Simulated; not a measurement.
# LiTa2H2: one candidate of a structure search, part 2 of 3

Where does this trial cell of LiTa2H2 go when cell and atoms are let free?

DFT PBE, scalar-relativistic, plane waves, PAW. Earlier steps stand in the parts before.

## Step 3: A loose first relaxation

Contents of input.yaml:

```yaml
crystal:
  lattice:
    - [-1.79521011, 1.79521011, 4.12205535]
    - [1.79521011, -1.79521011, 4.12205535]
    - [1.79521011, 1.79521011, -4.12205535]
  atoms:
    - { symbol: Li, position: [0.0, 0.0, 0.0] }
    - { symbol: Ta, position: [0.75, 0.25, 0.5] }
    - { symbol: Ta, position: [0.25, 0.75, 0.5] }
    - { symbol: H, position: [0.61398071, 0.61398071, 0.0] }
    - { symbol: H, position: [0.38601929, 0.38601929, 0.0] }
basis:
  ecutwfc: 420
kpoints:
  mp_grid: { grid: [6, 6, 6] }
hamiltonian:
  xc: pbe
scf:
  occupations: { method: gaussian, width: 0.1 }
  lower_state_search: "off"
output:
  forces: true
  stress: true
  eigenvalues: true
relax:
  adjacent_minimum: "off"
  f_tol: 0.04
  max_steps: 70
  cell: { stress_tol: 0.4 }
```

On the command line:

```
dft run input.yaml --threads 1 --pin off --max-ram 2048MiB --backend cpu --events-out ev --progress --plain --runs-dir out
```

The log of the run:

```text
Warning: RAYON_NUM_THREADS=1 ignored (pool sized by the plan → 1); use --threads N
Engine: dft, aarch64-unknown-linux-gnu
Pseudopotentials: kind: paw
Pseudopotential: Li, paw, valence charge 3, recommended cutoff 420 eV (normal), Li.paw
Pseudopotential: Ta, paw, valence charge 13, recommended cutoff 420 eV (normal), Ta.paw
Pseudopotential: H, paw, valence charge 1, recommended cutoff 420 eV (normal), H.paw
Functional definition: PBE
  parameter kappa = 0.804
  parameter beta = 0.06672455060314922
  exchange = pbe_x(kappa = kappa, mu = beta*pi^2/3)
  correlation = pbe_c(beta = beta)
Crystal: 5 atoms, lattice volume = 53.138 Å³
Basis set: ecut = 420 eV, 1029 PW (Γ), exchange–correlation on 72×72×72 points (8 copies of the dense FFT grid, shifted against one another)
Bands: 21, of which v1, the nominal top of the filled ones, is band 16 counted from 1 (15 counted from 0)
Symmetry: 16 space group operations
Space group: I4/mmm (ITA 139), of the structure as read, at distance tolerance 3.8e-5 Å
k-points: 30 of 216
Non-local potential: Li, projectors of the file, l = 0: 3, l = 1: 2, l = 2: 1
Non-local potential: Ta, projectors of the file, l = 0: 3, l = 1: 2, l = 2: 2, l = 3: 1
Non-local potential: H, projectors of the file, l = 0: 2, l = 1: 1
PAW form: soft (Blöchl's): semilocal exchange-correlation on the pseudo side does not see the compensation charge
PAW one-centre angular grid: Li, 110 points (default); XC on 64 Gauss nodes
PAW one-centre angular grid: Ta, 590 points (default); XC on 64 Gauss nodes
PAW one-centre angular grid: H, 110 points (default); XC on 64 Gauss nodes
Initial density: superposition of atomic densities (neutral atoms: chi_scale 0, normalization atom), corrected by the library's trained network
Initial wavefunctions: pseudopotential atomic-orbital guess
Functional: x = pbe(κ = 0.804, μ = 0.2195149727645171), c = pbe(β = 0.06672455060314922)
SCF iter   1: F=—  HF=-20097.408116 eV  |F-HF|=—  |Δ(HF+E_count)|=         —  Δρ=8.47e-3  dr2=4.44e-2  ethr=1.77e-3  ⟨swp⟩=5.3  Hψ=2981  notcnv=0
preconditioner: auto → Kerker (q_TF=auto, 2.494 Å⁻¹)  [metal: Δε(μ)=0.022 eV  Ē_g=6.007 eV  σ=0.100 eV  W_gap=0.12  n_scr=14 (ndim 8)  ℏωp=18.4 eV  f_vac=0.000  D(μ)=4.48/eV (n_scr^D=44)]
SCF iter   2: F=—  HF=-20097.401185 eV  |F-HF|=—  |Δ(HF+E_count)|=   6.93e-3  Δρ=4.94e-3  dr2=1.75e-2  ethr=1.43e-4  ⟨swp⟩=1.0  Hψ=870  notcnv=0
SCF iter   3: F=—  HF=-20097.395950 eV  |F-HF|=—  |Δ(HF+E_count)|=   5.24e-3  Δρ=8.91e-4  dr2=7.32e-4  ethr=5.65e-5  ⟨swp⟩=2.0  Hψ=781  notcnv=0
SCF iter   4: F=—  HF=-20097.395718 eV  |F-HF|=—  |Δ(HF+E_count)|=   2.32e-4  Δρ=2.29e-4  dr2=2.49e-5  ethr=2.36e-6  ⟨swp⟩=2.0  Hψ=772  notcnv=0
SCF iter   5: F=—  HF=-20097.395722 eV  |F-HF|=—  |Δ(HF+E_count)|=   4.34e-6  Δρ=4.21e-5  dr2=1.00e-6  ethr=8.02e-8  ⟨swp⟩=2.1  Hψ=834  notcnv=0  defer=1
SCF iter   6: F=-20097.395722 eV  HF=-20097.395722 eV  |F-HF|=2.38e-9  |Δ(HF+E_count)|=   2.76e-8  Δρ=8.44e-6  dr2=3.71e-8  ethr=3.23e-10  ⟨swp⟩=8.2  Hψ=2801  notcnv=0
SCF 1 converged in 6 iterations: F = -20097.395722 eV  dr2 = 3.71e-8
relax step   1: F+E_penalty+E_count = -20097.39572228 eV  Δ(F+E_penalty+E_count) = +0.000e0 eV  max|allowed force component| = 4.798e-1 eV/Å  Δτ_max = 0.0000 Å  P = +26.055 GPa  Ω = 53.138 Å³  (6 SCF iters, dr2 threshold 1.00e-7 eV, accepted)
Crystal: 5 atoms, lattice volume = 60.149 Å³
Basis set: ecut = 420 eV, 1179 PW (Γ), exchange–correlation on 72×72×72 points (8 copies of the dense FFT grid, shifted against one another)
Initial density: handed on by an earlier stage of this run
Initial wavefunctions: those handed on with the density
iter 1 solved again at ethr=2.62e-4 eV; its pass at ethr=3.10e-3 eV (dr2=8.11e-2 eV) is discarded
SCF iter   1: F=—  HF=-20098.184978 eV  |F-HF|=—  |Δ(HF+E_count)|=         —  Δρ=7.92e-3  dr2=8.09e-2  ethr=2.62e-4  ⟨swp⟩=1.0  Hψ=3841  notcnv=0
preconditioner: auto → Kerker (q_TF=auto, 2.443 Å⁻¹)  [metal: Δε(μ)=0.015 eV  Ē_g=5.398 eV  σ=0.100 eV  W_gap=0.09  n_scr=14 (ndim 8)  ℏωp=17.3 eV  f_vac=0.000  D(μ)=4.41/eV (n_scr^D=36)]
SCF iter   2: F=—  HF=-20098.176187 eV  |F-HF|=—  |Δ(HF+E_count)|=   8.79e-3  Δρ=4.81e-3  dr2=3.11e-2  ethr=2.61e-4  ⟨swp⟩=1.0  Hψ=630  notcnv=0
SCF iter   3: F=—  HF=-20098.169501 eV  |F-HF|=—  |Δ(HF+E_count)|=   6.69e-3  Δρ=9.32e-4  dr2=1.09e-3  ethr=1.00e-4  ⟨swp⟩=2.0  Hψ=754  notcnv=0
SCF iter   4: F=—  HF=-20098.169378 eV  |F-HF|=—  |Δ(HF+E_count)|=   1.23e-4  Δρ=2.73e-4  dr2=4.22e-5  ethr=3.51e-6  ⟨swp⟩=2.0  Hψ=800  notcnv=0
SCF iter   5: F=—  HF=-20098.169379 eV  |F-HF|=—  |Δ(HF+E_count)|=   5.54e-7  Δρ=5.56e-5  dr2=1.98e-6  ethr=1.36e-7  ⟨swp⟩=2.0  Hψ=1010  notcnv=0
SCF iter   6: F=-20098.169379 eV  HF=-20098.169379 eV  |F-HF|=2.10e-8  |Δ(HF+E_count)|=   2.21e-7  Δρ=1.44e-5  dr2=1.29e-7  ethr=1.61e-9  ⟨swp⟩=5.5  Hψ=2709  notcnv=0
SCF 2 converged in 6 iterations: F = -20098.169379 eV  dr2 = 1.29e-7
relax step   2: F+E_penalty+E_count = -20098.16937881 eV  Δ(F+E_penalty+E_count) = -7.737e-1 eV  max|allowed force component| = 6.805e-1 eV/Å  Δτ_max = 0.0652 Å  P = +5.709 GPa  Ω = 60.149 Å³  energy of the carried Pulay correction = -4.864e-3 eV  (6 SCF iters, dr2 threshold 5.00e-7 eV, accepted)
Crystal: 5 atoms, lattice volume = 62.980 Å³
Basis set: ecut = 420 eV, 1219 PW (Γ), exchange–correlation on 72×72×72 points (8 copies of the dense FFT grid, shifted against one another)
iter 1 solved again at ethr=9.64e-5 eV; its pass at ethr=3.10e-3 eV (dr2=2.99e-2 eV) is discarded
SCF iter   1: F=—  HF=-20098.427094 eV  |F-HF|=—  |Δ(HF+E_count)|=         —  Δρ=8.66e-3  dr2=2.98e-2  ethr=9.64e-5  ⟨swp⟩=1.0  Hψ=3678  notcnv=0
preconditioner: auto → Kerker (q_TF=auto, 2.424 Å⁻¹)  [metal: Δε(μ)=0.041 eV  Ē_g=5.294 eV  σ=0.100 eV  W_gap=0.23  n_scr=14 (ndim 8)  ℏωp=16.9 eV  f_vac=0.000  D(μ)=2.65/eV (n_scr^D=30)]
SCF iter   2: F=—  HF=-20098.427717 eV  |F-HF|=—  |Δ(HF+E_count)|=   6.23e-4  Δρ=5.27e-3  dr2=1.26e-2  ethr=9.63e-5  ⟨swp⟩=1.0  Hψ=630  notcnv=0
SCF iter   3: F=—  HF=-20098.427822 eV  |F-HF|=—  |Δ(HF+E_count)|=   1.05e-4  Δρ=5.62e-4  dr2=3.16e-4  ethr=4.06e-5  ⟨swp⟩=2.1  Hψ=745  notcnv=0
SCF iter   4: F=—  HF=-20098.427819 eV  |F-HF|=—  |Δ(HF+E_count)|=   2.72e-6  Δρ=1.28e-4  dr2=1.56e-5  ethr=1.02e-6  ⟨swp⟩=2.0  Hψ=814  notcnv=0
SCF iter   5: F=—  HF=-20098.427818 eV  |F-HF|=—  |Δ(HF+E_count)|=   1.43e-6  Δρ=3.35e-5  dr2=8.50e-7  ethr=5.02e-8  ⟨swp⟩=2.0  Hψ=812  notcnv=0
SCF iter   6: F=-20098.427818 eV  HF=-20098.427818 eV  |F-HF|=7.91e-9  |Δ(HF+E_count)|=   5.82e-8  Δρ=7.52e-6  dr2=5.14e-8  ethr=1.61e-9  ⟨swp⟩=5.2  Hψ=2649  notcnv=0
SCF 3 converged in 6 iterations: F = -20098.427818 eV  dr2 = 5.14e-8
relax step   3: F+E_penalty+E_count = -20098.42781812 eV  Δ(F+E_penalty+E_count) = -2.584e-1 eV  max|allowed force component| = 2.721e-1 eV/Å  Δτ_max = 0.1944 Å  P = +2.199 GPa  Ω = 62.980 Å³  energy of the carried Pulay correction = -6.662e-3 eV  (6 SCF iters, dr2 threshold 5.00e-7 eV, accepted)
[... from here on, the SCF cycles and remarks between the steps are left out ...]
relax step   4: F+E_penalty+E_count = -20098.49423043 eV  Δ(F+E_penalty+E_count) = -6.641e-2 eV  max|allowed force component| = 7.733e-2 eV/Å  Δτ_max = 0.1345 Å  P = -0.366 GPa  Ω = 64.691 Å³  energy of the carried Pulay correction = -7.707e-3 eV  (6 SCF iters, dr2 threshold 5.00e-7 eV, accepted)
relax step   5: F+E_penalty+E_count = -20098.50885285 eV  Δ(F+E_penalty+E_count) = -1.462e-2 eV  max|allowed force component| = 2.790e-2 eV/Å  Δτ_max = 0.0494 Å  P = -0.882 GPa  Ω = 64.577 Å³  energy of the carried Pulay correction = -7.638e-3 eV  (6 SCF iters, dr2 threshold 5.00e-7 eV, accepted)
relax step   6: F+E_penalty+E_count = -20098.54540564 eV  Δ(F+E_penalty+E_count) = -3.655e-2 eV  max|allowed force component| = 2.595e-2 eV/Å  Δτ_max = 0.0955 Å  P = -1.309 GPa  Ω = 63.057 Å³  energy of the carried Pulay correction = -6.710e-3 eV  (6 SCF iters, dr2 threshold 5.00e-7 eV, accepted)
relax step   7: F+E_penalty+E_count = -20098.60253536 eV  Δ(F+E_penalty+E_count) = -5.713e-2 eV  max|allowed force component| = 1.025e-3 eV/Å  Δτ_max = 0.0653 Å  P = -1.383 GPa  Ω = 61.179 Å³  energy of the carried Pulay correction = -5.528e-3 eV  (6 SCF iters, dr2 threshold 5.00e-7 eV, accepted)
relax step   8: F+E_penalty+E_count = -20098.65594652 eV  Δ(F+E_penalty+E_count) = -5.341e-2 eV  max|allowed force component| = 2.923e-2 eV/Å  Δτ_max = 0.0708 Å  P = -1.029 GPa  Ω = 59.158 Å³  energy of the carried Pulay correction = -4.213e-3 eV  (6 SCF iters, dr2 threshold 5.00e-7 eV, accepted)
relax step   9: F+E_penalty+E_count = -20098.76902261 eV  Δ(F+E_penalty+E_count) = -1.131e-1 eV  max|allowed force component| = 1.504e-1 eV/Å  Δτ_max = 0.0757 Å  P = -0.150 GPa  Ω = 57.147 Å³  energy of the carried Pulay correction = -2.856e-3 eV  (6 SCF iters, dr2 threshold 5.00e-7 eV, accepted)
relax step  10: F+E_penalty+E_count = -20098.90721062 eV  Δ(F+E_penalty+E_count) = -1.382e-1 eV  max|allowed force component| = 1.184e-1 eV/Å  Δτ_max = 0.0749 Å  P = +1.216 GPa  Ω = 55.121 Å³  energy of the carried Pulay correction = -1.439e-3 eV  (6 SCF iters, dr2 threshold 5.00e-7 eV, accepted)
relax step  11: F+E_penalty+E_count = -20098.95628263 eV  Δ(F+E_penalty+E_count) = -4.907e-2 eV  max|allowed force component| = 1.088e-1 eV/Å  Δτ_max = 0.0765 Å  P = +2.890 GPa  Ω = 53.569 Å³  energy of the carried Pulay correction = -3.171e-4 eV  (6 SCF iters, dr2 threshold 5.00e-7 eV, accepted)
relax step  12: F+E_penalty+E_count = -20098.96360837 eV  Δ(F+E_penalty+E_count) = -7.326e-3 eV  max|allowed force component| = 6.693e-2 eV/Å  Δτ_max = 0.0656 Å  P = -1.653 GPa  Ω = 55.036 Å³  energy of the carried Pulay correction = -1.379e-3 eV  (6 SCF iters, dr2 threshold 5.00e-7 eV, accepted)
relax step  13: F+E_penalty+E_count = -20098.96890981 eV  Δ(F+E_penalty+E_count) = -5.301e-3 eV  max|allowed force component| = 6.990e-3 eV/Å  Δτ_max = 0.0251 Å  P = -0.041 GPa  Ω = 54.522 Å³  energy of the carried Pulay correction = -1.010e-3 eV  (6 SCF iters, dr2 threshold 5.00e-7 eV, accepted)
relax step  14: F+E_penalty+E_count = -20098.99498948 eV  Δ(F+E_penalty+E_count) = -2.608e-2 eV  max|allowed force component| = 9.438e-3 eV/Å  Δτ_max = 0.0000 Å  P = +0.213 GPa  Ω = 54.522 Å³  stress off target by 4.68e-1 GPa  SCF on the basis re-selected at this cell (its energy is not comparable with the rows above)  (6 SCF iters)
relax step  15: F+E_penalty+E_count = -20098.99552029 eV  Δ(F+E_penalty+E_count) = -5.308e-4 eV  max|allowed force component| = 8.063e-3 eV/Å  Δτ_max = 0.0012 Å  P = -0.028 GPa  Ω = 54.558 Å³  energy of the carried Pulay correction = -1.745e-5 eV  (6 SCF iters, dr2 threshold 5.00e-7 eV, accepted)
iter 1 solved again at ethr=1.21e-8 eV; its pass at ethr=3.10e-3 eV (dr2=3.75e-6 eV) is discarded
SCF iter   1: F=—  HF=-20098.995534 eV  |F-HF|=—  |Δ(HF+E_count)|=         —  Δρ=9.46e-6  dr2=4.79e-9  ethr=1.21e-8  ⟨swp⟩=3.5  Hψ=4812  notcnv=0
preconditioner: auto → Kerker (q_TF=auto, 2.483 Å⁻¹)  [metal: Δε(μ)=0.012 eV  Ē_g=5.287 eV  σ=0.100 eV  W_gap=0.07  n_scr=14 (ndim 8)  ℏωp=18.1 eV  f_vac=0.000  D(μ)=3.71/eV (n_scr^D=50)]
SCF iter   2: F=—  HF=-20098.995530 eV  |F-HF|=—  |Δ(HF+E_count)|=   4.45e-6  Δρ=5.10e-6  dr2=1.46e-9  ethr=1.54e-11  ⟨swp⟩=2.2  Hψ=1064  notcnv=0
iter 3 did not close the SCF: its close was put off for the readings that it lacked (scf_convergence_deferred on its scf_iter line)
SCF iter   3: F=-20098.995530 eV  HF=-20098.995530 eV  |F-HF|=7.28e-12  |Δ(HF+E_count)|=   9.78e-9  Δρ=2.10e-7  dr2=1.73e-11  ethr=4.71e-12  ⟨swp⟩=2.0  Hψ=1028  notcnv=0
iter 4 did not close the SCF: its close was put off for the readings that it lacked (scf_convergence_deferred on its scf_iter line)
SCF iter   4: F=-20098.995530 eV  HF=-20098.995530 eV  |F-HF|=7.28e-12  |Δ(HF+E_count)|=  1.09e-11  Δρ=8.13e-8  dr2=4.43e-12  ethr=1.00e-12  ⟨swp⟩=1.0  Hψ=630  notcnv=0
iter 5 did not close the SCF: its close was put off for the readings that it lacked (scf_convergence_deferred on its scf_iter line)
SCF iter   5: F=-20098.995530 eV  HF=-20098.995530 eV  |F-HF|=1.09e-11  |Δ(HF+E_count)|=  7.28e-12  Δρ=2.20e-8  dr2=3.65e-13  ethr=1.00e-12  ⟨swp⟩=1.0  Hψ=630  notcnv=0
iter 6 did not close the SCF: its close was put off for the readings that it lacked (scf_convergence_deferred on its scf_iter line)
SCF iter   6: F=-20098.995530 eV  HF=-20098.995530 eV  |F-HF|=3.64e-12  |Δ(HF+E_count)|=  3.64e-12  Δρ=7.48e-9  dr2=2.73e-14  ethr=1.00e-12  ⟨swp⟩=1.0  Hψ=630  notcnv=0
SCF iter   7: F=-20098.995530 eV  HF=-20098.995530 eV  |F-HF|=1.82e-11  |Δ(HF+E_count)|=  3.64e-12  Δρ=1.27e-9  dr2=9.17e-16  ethr=1.00e-12  ⟨swp⟩=1.0  Hψ=1394  notcnv=0
SCF 16 converged in 7 iterations: F = -20098.995530 eV  dr2 = 9.17e-16
relax step  16: F+E_penalty+E_count = -20098.99552960 eV  Δ(F+E_penalty+E_count) = -9.316e-6 eV  max|allowed force component| = 8.066e-3 eV/Å  Δτ_max = 0.0000 Å  P = -0.029 GPa  Ω = 54.558 Å³  stress off target by 5.13e-2 GPa  SCF on the basis re-selected at this cell (its energy is not comparable with the rows above)  (7 SCF iters)
basis re-selected at this cell: Δ(F+E_penalty+E_count) = -9.316e-6 eV, ΔP = -0.001 GPa vs the last step (what re-selecting the basis moved, of the pressure what is left beyond the Pulay correction that the steps carried, after the strain that the cell walked since its last selection, with what the two solves' SCF thresholds leave and, on support functions, any second-order correction that the steps lacked; it is no measure of the basis error at this ecutwfc). This SCF's stress stands 5.13e-2 GPa from its target on what of the cell is left free (relax.cell.stress_tol is 4.00e-1 GPa) and its largest allowed force component is 8.07e-3 eV/Å (relax.f_tol is 4.00e-2 eV/Å): within both
SCF converged after 7 iterations
Free energy (F): -20098.995530 eV
Harris-Foulkes:  -20098.995530 eV  (|F-HF|=1.82e-11)
Internal energy: -20098.976982 eV  (E = F + TS)
E sigma→0 (E₀):  -20098.986256 eV
Entropy (-TS):   -0.018548 eV (-3.710 meV/atom)
Fermi energy:    13.783029 eV
--- Per-component energies (eV) ---
  E_band       = -395.877326
  E_kinetic    = 781.014339
  E_local      = -1533.591439  (includes V_loc(G=0)·N_el)
  E_nonlocal   = -0.988145
  E_hartree    = 520.566930
  E_xc         = -465.080213
  E_vxc        = -444.557069  (∫ρ·V_xc dr)
  E_paw        = -16814.731735  (= ΣΔE_a)
  E_vpaw       = -238.887036  (= ΣTr[D̂ρ^β])
  E_aug_tail   = -0.001834  (compensation charges beyond the density's cutoff)
  E_ewald      = -2586.164885
  E_smearing   = -0.018548  (= −TS)
  E_closure    = 0.000000  (closes the sum)
  Σ components = -20098.995530   (vs F -20098.995530, Δ=0.00e0)
--- Forces (eV/Å), atoms counted from 1 ---
  atom   1  Li    -0.00000000     0.00000000     0.00000000
  atom   2  Ta    -0.00000000    -0.00000000     0.00000000
  atom   3  Ta     0.00000000    -0.00000000    -0.00000000
  atom   4  H      0.00000000     0.00000000    -0.00806614
  atom   5  H     -0.00000000     0.00000000     0.00806614
  max |Σ_I F_I| component: 1.14e-18 eV/Å
--- Stress (GPa, compression-positive) ---
       -0.051279       0.000000       0.000000
        0.000000      -0.051279       0.000000
        0.000000       0.000000       0.016976
  P = ⅓ Tr σ = -0.0285 GPa (-0.285 kbar)
--- Band table (eV; the first three rows and the last of 30) ---
  k-point 0: bands = ["-54.4069", "-54.3282", "-30.9977", "-21.1032", "-21.1032", "-20.9824", "-20.7185", "-20.7185", "-20.5920", "4.2194", "6.6453", "10.5451", "10.9844", "10.9844", "11.1256", "17.2141", "17.5301", "17.5301", "19.4720", "19.5675", "19.5803"]
  k-point 1: bands = ["-54.4003", "-54.3346", "-30.9988", "-21.1230", "-20.9973", "-20.9875", "-20.8516", "-20.7065", "-20.5809", "4.8196", "7.1086", "10.6490", "10.8322", "11.4294", "11.5396", "15.4623", "16.0627", "16.4118", "17.6124", "18.1440", "18.4966"]
  k-point 2: bands = ["-54.3869", "-54.3474", "-31.0009", "-21.1624", "-21.1093", "-21.0269", "-20.7498", "-20.6825", "-20.5587", "6.3672", "8.2596", "10.2548", "10.6224", "11.7607", "12.3330", "13.0622", "14.6496", "15.0246", "15.9087", "17.7686", "17.9720"]
  k-point 29: bands = ["-54.3799", "-54.3544", "-31.0016", "-21.1637", "-21.1637", "-21.0936", "-20.6734", "-20.6734", "-20.5058", "5.3710", "6.2420", "11.8790", "11.8914", "12.6833", "14.2874", "14.2874", "15.4103", "15.4103", "15.4348", "15.4348", "17.5154"]
--- Relaxed structure (14 steps of the walk, 14 accepted, 2 SCFs on fresh bases) ---
  F+E_penalty+E_count = -20098.99552960 eV   max|allowed force component| = 8.066e-3 eV/Å   (the final SCF, on the basis selected at the relaxed cell)
  cell:  # Å, volume = 54.5576 Å³
    - [-2.1319862519306363, 2.1319862519306363, 3.000729163258279]
    - [2.1319862519306363, -2.1319862519306363, 3.000729163258279]
    - [2.1319862519306363, 2.1319862519306363, -3.000729163258279]
  atoms:
    - { symbol: Li, position: [1.1783504393591081e-18, 1.1783504393591074e-18, -9.192900751411425e-34] }
    - { symbol: Ta, position: [0.75, 0.25000000000000006, 0.5] }
    - { symbol: Ta, position: [0.25000000000000006, 0.75, 0.5] }
    - { symbol: H, position: [0.7186319999634658, 0.7186319999634658, 1.3156615340139546e-33] }
    - { symbol: H, position: [0.2813680000365339, 0.2813680000365339, 1.9876843970592788e-33] }
```

It took 42 s on 1 thread of Arm Neoverse V1, shared host; peak memory 0.36 GiB.

The steps of the relaxation:

```
step  E - E(step 1) (eV/cell)  largest force component (eV/Å)  pressure (GPa)  volume (Å³)
   1                   0.0000                          0.4798           26.05        53.14
   2                  -0.7737                          0.6805            5.71        60.15
   3                  -1.0321                          0.2721            2.20        62.98
   4                  -1.0985                          0.0773           -0.37        64.69
   5                  -1.1131                          0.0279           -0.88        64.58
   6                  -1.1497                          0.0259           -1.31        63.06
   7                  -1.2068                          0.0010           -1.38        61.18
   8                  -1.2602                          0.0292           -1.03        59.16
   9                  -1.3733                          0.1504           -0.15        57.15
  10                  -1.5115                          0.1184            1.22        55.12
  11                  -1.5606                          0.1088            2.89        53.57
  12                  -1.5679                          0.0669           -1.65        55.04
  13                  -1.5732                          0.0070           -0.04        54.52
  14                  -1.5993                          0.0094            0.21        54.52
  15                  -1.5998                          0.0081           -0.03        54.56
  16                  -1.5998                          0.0081           -0.03        54.56
```

Step 1 is the start. Steps 14, 16 each repeat the geometry before them on a plane-wave basis chosen anew, so the energy can jump there without any move.

Lengths and angles in the start's conventional setting:

|  | before | after | change |
| --- | --- | --- | --- |
| a (Å) | 3.590 | 4.264 | +18.8 % |
| b (Å) | 3.590 | 4.264 | +18.8 % |
| c (Å) | 8.244 | 6.001 | -27.2 % |
| volume (Å³/atom) | 10.63 | 10.91 | +2.7 % |
| shortest distance (Å) | 1.879 | 1.689 | -10.1 % |
| space group (0.01 Å) | I4/mmm | I4/mmm | same |

The run keeps the 16 symmetry operations of the start, so it could not have lowered the symmetry.

(Continued in part 3 of 3.)
